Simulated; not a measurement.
# ThP: equation of state, part 2 of 2

How stiff is ThP, and at what volume does the pressure vanish? The cell is scaled evenly, atoms carried along, and solved with LAPW, PAW and all-electron datasets made for the crystal.

DFT PBE; a database cell (COD). «Crystal datasets» are all-electron PAW datasets made for this crystal. The steps go on from the part before.

## Step 7: Volume × 1.02, LAPW

Input file input.yaml:

```yaml
crystal:
  lattice:
    - [0.0, 2.9327952643, 2.9327952643]
    - [2.9327952643, 0.0, 2.9327952643]
    - [2.9327952643, 2.9327952643, 0.0]
  atoms:
    - { symbol: Th, position: [0.0, 0.0, 0.0] }
    - { symbol: P, position: [0.5, 0.5, 0.5] }
kpoints:
  mp_grid: { grid: [11, 11, 11] }
scf:
  occupations: { method: fermi_dirac, width: 0.03 }
hamiltonian:
  xc: pbe
  pseudopotentials: { kind: all_electron, lapw: { basis_error: 0.0005 } }
output:
  forces: true
  stress: true
  eigenvalues: true
```

Log, shortened:

```text
LAPW: plane waves up to 6.778 Å⁻¹, error target 5.0e-4 eV per atom; small_component_spin mean_spin; P in spheres of 1.310 Å, 13 of its electrons in bands, Dirac shells []; Th in spheres of 1.623 Å, 30 of its electrons in bands, Dirac shells []
[...]
Pseudopotentials: kind: all_electron
Pseudopotential: Th, LAPW, valence charge 30, Koelling and Harmon's equation, gaussian nucleus
Pseudopotential: P, LAPW, valence charge 13, Koelling and Harmon's equation, gaussian nucleus
Functional definition: PBE
[...]
Crystal: 2 atoms, lattice volume = 50.452 Å³
Basis set: ecut = 175.01646116813046 eV, 283 PW (Γ), exchange–correlation at level 2
Bands: 26, of which v1, the nominal top of the filled ones, is band 22 counted from 1 (21 counted from 0)
Symmetry: 48 space group operations
Space group: Fm-3m (ITA 225), of the structure as read, at distance tolerance 3.7e-5 Å
k-points: 56 of 1331
[...]
the basis was enlarged: its passes take 305.3 KiB over the memory plan, 1 of 1 planned eigensolver slots
[...]
SCF iter   8: F=-728614.919247 eV  HF=-728614.919247 eV  |F-HF|=6.75e-9  |Δ(HF+E_count)|=   3.46e-7  Δρ=2.70e-6  dr2=5.93e-9  ethr=3.84e-9  ⟨swp⟩=2.9  Hψ=4611  notcnv=0
[...]
SCF converged after 8 iterations
Free energy (F): -728614.919247 eV
[...]
E sigma→0 (E₀):  -728614.917284 eV
Entropy (-TS):   -0.003927 eV (-1.964 meV/atom)
Fermi energy:    16.708880 eV
[...]
--- Forces (eV/Å), atoms counted from 1 ---
  atom   1  Th    -0.00000000     0.00000000     0.00000000
  atom   2  P      0.00000000     0.00000000    -0.00000000
[...]
--- Stress (GPa, compression-positive) ---
       -0.431564      -0.000000       0.000000
       -0.000000      -0.431564       0.000000
        0.000000       0.000000      -0.431564
  P = ⅓ Tr σ = -0.4316 GPa (-4.316 kbar)
--- Band table (eV; the first three rows and the last of 56) ---
[... band rows left out ...]
[...]
```

Wall time 8.1 s (1 thread, shared host).

Read from it: pressure -0.43 GPa; no gap.

## Step 8: Volume × 1.02, PAW

Changes to input.yaml since step 7:

```diff
@@ -14,3 +14,3 @@
   xc: pbe
-  pseudopotentials: { kind: all_electron, lapw: { basis_error: 0.0005 } }
+  pseudopotentials: { kind: paw }
 output:
@@ -19 +19,2 @@
   eigenvalues: true
+  efg: { contact_densities: true }
```

Log, shortened:

```text
Th: output.efg is read without spin–orbit coupling, which moves field gradients at and beside such atoms by some per cent and up to a factor of two; PAW files take it under magnetization.noncollinear and magnetization.spin_orbit
[...]
[... 4 set-up lines as earlier in the session ...]
[...]
Crystal: 2 atoms, lattice volume = 50.452 Å³
Basis set: ecut = 420 eV, 965 PW (Γ), exchange–correlation on 60×60×60 points (8 copies of the dense FFT grid, shifted against one another)
Bands: 13, of which v1, the nominal top of the filled ones, is band 9 counted from 1 (8 counted from 0)
[... 2 set-up lines as earlier in the session ...]
k-points: 56 of 1331
[...]
--- Forces (eV/Å), atoms counted from 1 ---
  atom   1  Th    -0.00000000     0.00000000     0.00000000
  atom   2  P      0.00000000    -0.00000000     0.00000000
[...]
--- Stress (GPa, compression-positive) ---
       -0.477162       0.000000      -0.000000
        0.000000      -0.477162      -0.000000
       -0.000000      -0.000000      -0.477162
  P = ⅓ Tr σ = -0.4772 GPa (-4.772 kbar)
--- PAW observables at the nuclei: V_zz in 10²¹ V/m², potentials from the cell's mean, atoms counted from 1 ---
  atom   1  Th V_zz =    -0.000000   η = 0.0000   by run symmetry: forbidden
            electrostatic potential = -20417.913206 V   contact ρ = 31074659.725570 e/Å³
  atom   2  P  V_zz =    +0.000000   η = 0.0000   by run symmetry: forbidden
            electrostatic potential = -1502.811131 V   contact ρ = 16019.473487 e/Å³
--- Band table (eV; the first three rows and the last of 56) ---
  k-point 0: bands = ["-26.7212", "-4.4118", "-4.4118", "-4.4118", "1.8739", "11.2309", "11.2309", "11.2309", "13.0805", "13.0805", "13.0805", "14.1157", "14.1726"]
[...]
```

Wall time 3.8 s (1 thread, shared host).

In short: pressure -0.48 GPa; no gap.

## Step 9: Volume × 1.06, LAPW

Input file input.yaml:

```yaml
crystal:
  lattice:
    - [0.0, 2.9706419581, 2.9706419581]
    - [2.9706419581, 0.0, 2.9706419581]
    - [2.9706419581, 2.9706419581, 0.0]
  atoms:
    - { symbol: Th, position: [0.0, 0.0, 0.0] }
    - { symbol: P, position: [0.5, 0.5, 0.5] }
kpoints:
  mp_grid: { grid: [11, 11, 11] }
scf:
  occupations: { method: fermi_dirac, width: 0.03 }
hamiltonian:
  xc: pbe
  pseudopotentials: { kind: all_electron, lapw: { basis_error: 0.0005 } }
output:
  forces: true
  stress: true
  eigenvalues: true
```

Log, shortened:

```text
LAPW: plane waves up to 6.684 Å⁻¹, error target 5.0e-4 eV per atom; small_component_spin mean_spin; P in spheres of 1.329 Å, 13 of its electrons in bands, Dirac shells []; Th in spheres of 1.642 Å, 30 of its electrons in bands, Dirac shells []
[...]
[... 4 set-up lines as earlier in the session ...]
[...]
Crystal: 2 atoms, lattice volume = 52.430 Å³
Basis set: ecut = 170.19931159218976 eV, 259 PW (Γ), exchange–correlation at level 2
Bands: 26, of which v1, the nominal top of the filled ones, is band 22 counted from 1 (21 counted from 0)
[... 2 set-up lines as earlier in the session ...]
k-points: 56 of 1331
[...]
the search or the solves at the SCF's close seem to have found levels that the self-consistency loop had missed (the run counts 1). By its estimate they hold under 1e-12 electrons; where the run keeps them, the occupations were computed again with them
SCF converged after 10 iterations
Free energy (F): -728614.888881 eV
[...]
E sigma→0 (E₀):  -728614.886886 eV
Entropy (-TS):   -0.003990 eV (-1.995 meV/atom)
Fermi energy:    16.044828 eV
[...]
--- Forces (eV/Å), atoms counted from 1 ---
  atom   1  Th    -0.00000000    -0.00000000    -0.00000000
  atom   2  P      0.00000000    -0.00000000     0.00000000
[...]
--- Stress (GPa, compression-positive) ---
       -4.346486       0.000000      -0.000000
        0.000000      -4.346486       0.000000
       -0.000000       0.000000      -4.346486
  P = ⅓ Tr σ = -4.3465 GPa (-43.465 kbar)
--- Band table (eV; the first three rows and the last of 56) ---
[... band rows left out ...]
[...]
```

Run time: 9.2 s. Hardware: 1 thread, shared host.

This run gives: pressure -4.35 GPa; no gap.

## Step 10: Volume × 1.06, PAW

Changes to input.yaml since step 9:

```diff
@@ -14,3 +14,3 @@
   xc: pbe
-  pseudopotentials: { kind: all_electron, lapw: { basis_error: 0.0005 } }
+  pseudopotentials: { kind: paw }
 output:
@@ -19 +19,2 @@
   eigenvalues: true
+  efg: { contact_densities: true }
```

Log, shortened:

```text
Th: output.efg is read without spin–orbit coupling, which moves field gradients at and beside such atoms by some per cent and up to a factor of two; PAW files take it under magnetization.noncollinear and magnetization.spin_orbit
[...]
[... 4 set-up lines as earlier in the session ...]
[...]
Crystal: 2 atoms, lattice volume = 52.430 Å³
Basis set: ecut = 420 eV, 965 PW (Γ), exchange–correlation on 60×60×60 points (8 copies of the dense FFT grid, shifted against one another)
Bands: 13, of which v1, the nominal top of the filled ones, is band 9 counted from 1 (8 counted from 0)
[... 2 set-up lines as earlier in the session ...]
k-points: 56 of 1331
[...]
--- Forces (eV/Å), atoms counted from 1 ---
  atom   1  Th    -0.00000000     0.00000000    -0.00000000
  atom   2  P      0.00000000    -0.00000000    -0.00000000
[...]
--- Stress (GPa, compression-positive) ---
       -4.388332      -0.000000       0.000000
        0.000000      -4.388332      -0.000000
        0.000000       0.000000      -4.388332
  P = ⅓ Tr σ = -4.3883 GPa (-43.883 kbar)
--- PAW observables at the nuclei: V_zz in 10²¹ V/m², potentials from the cell's mean, atoms counted from 1 ---
  atom   1  Th V_zz =    -0.000000   η = 0.0000   by run symmetry: forbidden
            electrostatic potential = -20416.993075 V   contact ρ = 31074649.971790 e/Å³
  atom   2  P  V_zz =    -0.000000   η = 0.0000   by run symmetry: forbidden
            electrostatic potential = -1501.997000 V   contact ρ = 16019.564193 e/Å³
--- Band table (eV; the first three rows and the last of 56) ---
  k-point 0: bands = ["-27.4156", "-5.0994", "-5.0994", "-5.0994", "1.4370", "10.7067", "10.7067", "10.7067", "12.5618", "12.5618", "12.5618", "13.5216", "13.5950"]
[...]
```

Run time: 3.9 s. Hardware: 1 thread, shared host.

Result: pressure -4.39 GPa; no gap.

## Step 11: Volume × 1.06, crystal datasets

Changes to input.yaml since step 10:

```diff
@@ -14,3 +14,3 @@
   xc: pbe
-  pseudopotentials: { kind: paw }
+  pseudopotentials: { kind: all_electron, datasets: crystal }
 output:
```

Log, shortened:

```text
[...]
Th: output.efg is read without spin–orbit coupling, which moves field gradients at and beside such atoms by some per cent and up to a factor of two; PAW files take it under magnetization.noncollinear and magnetization.spin_orbit
[...]
[... 4 set-up lines as earlier in the session ...]
[...]
Crystal: 2 atoms, lattice volume = 52.430 Å³
Basis set: ecut = 280 eV, 537 PW (Γ), exchange–correlation on 48×48×48 points (8 copies of the dense FFT grid, shifted against one another)
Bands: 13, of which v1, the nominal top of the filled ones, is band 9 counted from 1 (8 counted from 0)
[... 1 set-up line as earlier in the session ...]
[...]
--- Forces (eV/Å), atoms counted from 1 ---
  atom   1  Th    -0.00000000     0.00000000     0.00000000
  atom   2  P      0.00000000    -0.00000000    -0.00000000
[...]
--- Stress (GPa, compression-positive) ---
       -4.345904      -0.000000       0.000000
       -0.000000      -4.345904      -0.000000
        0.000000       0.000000      -4.345904
  P = ⅓ Tr σ = -4.3459 GPa (-43.459 kbar)
--- PAW observables at the nuclei: V_zz in 10²¹ V/m², potentials from the cell's mean, atoms counted from 1 ---
  atom   1  Th V_zz =    -0.000000   η = 0.0000   by run symmetry: forbidden
            electrostatic potential = -20417.181715 V   contact ρ = 31047112.588693 e/Å³
  atom   2  P  V_zz =    +0.000000   η = 0.0000   by run symmetry: forbidden
            electrostatic potential = -1501.800360 V   contact ρ = 16032.516990 e/Å³
--- Band table (eV; the first three rows and the last of 56) ---
  k-point 0: bands = ["-23.7294", "-1.4180", "-1.4180", "-1.4180", "5.1143", "14.3855", "14.3855", "14.3855", "16.2394", "16.2394", "16.2394", "17.2071"]
[...]
```

Wall time 8 s (1 thread, shared host).

This run gives: pressure -4.35 GPa; no gap.

## Step 12: All volumes together

The rows at scale 1 come from earlier runs of the unscaled cell with the same settings.

| method | volume (Å³/atom) | F above the lowest (meV/atom) | pressure (GPa) |
| --- | --- | --- | --- |
| LAPW | 23.260 | 55.6 | 10.23 |
| LAPW | 24.237 | 11.7 | 4.39 |
| LAPW | 24.731 | 2.1 | 1.85 |
| LAPW | 25.226 | 0.0 | -0.43 |
| LAPW | 26.215 | 15.2 | -4.35 |
| PAW | 23.260 | 55.1 | 10.18 |
| PAW | 24.237 | 11.4 | 4.34 |
| PAW | 24.731 | 2.0 | 1.81 |
| PAW | 25.226 | 0.0 | -0.48 |
| PAW | 26.215 | 15.4 | -4.39 |
| crystal datasets | 23.260 | – | 10.23 |
| crystal datasets | 24.731 | – | 1.85 |
| crystal datasets | 26.215 | – | -4.35 |

## Step 13: What came out

This closing draws on all 2 parts.

| quantity | value |
| --- | --- |
| equilibrium volume (LAPW) | 25.129 Å³/atom |
| bulk modulus (LAPW) | 112 GPa |
| its pressure derivative (LAPW) | 4.2 |
| equilibrium volume (PAW) | 25.119 Å³/atom |
| bulk modulus (PAW) | 112 GPa |
| its pressure derivative (PAW) | 4.2 |

By LAPW, the pressure vanishes at 25.13 Å³/atom (+1.6 % from the starting cell) and the bulk modulus there is 112 GPa (Birch-Murnaghan, third order). PAW's volume lies -0.04 % and its modulus +0.1 % from LAPW's. No thermal or zero-point expansion is included. Spin-orbit coupling is left out, though the cell holds Th; in elements this heavy it can shift bands and gaps by tenths of an eV.
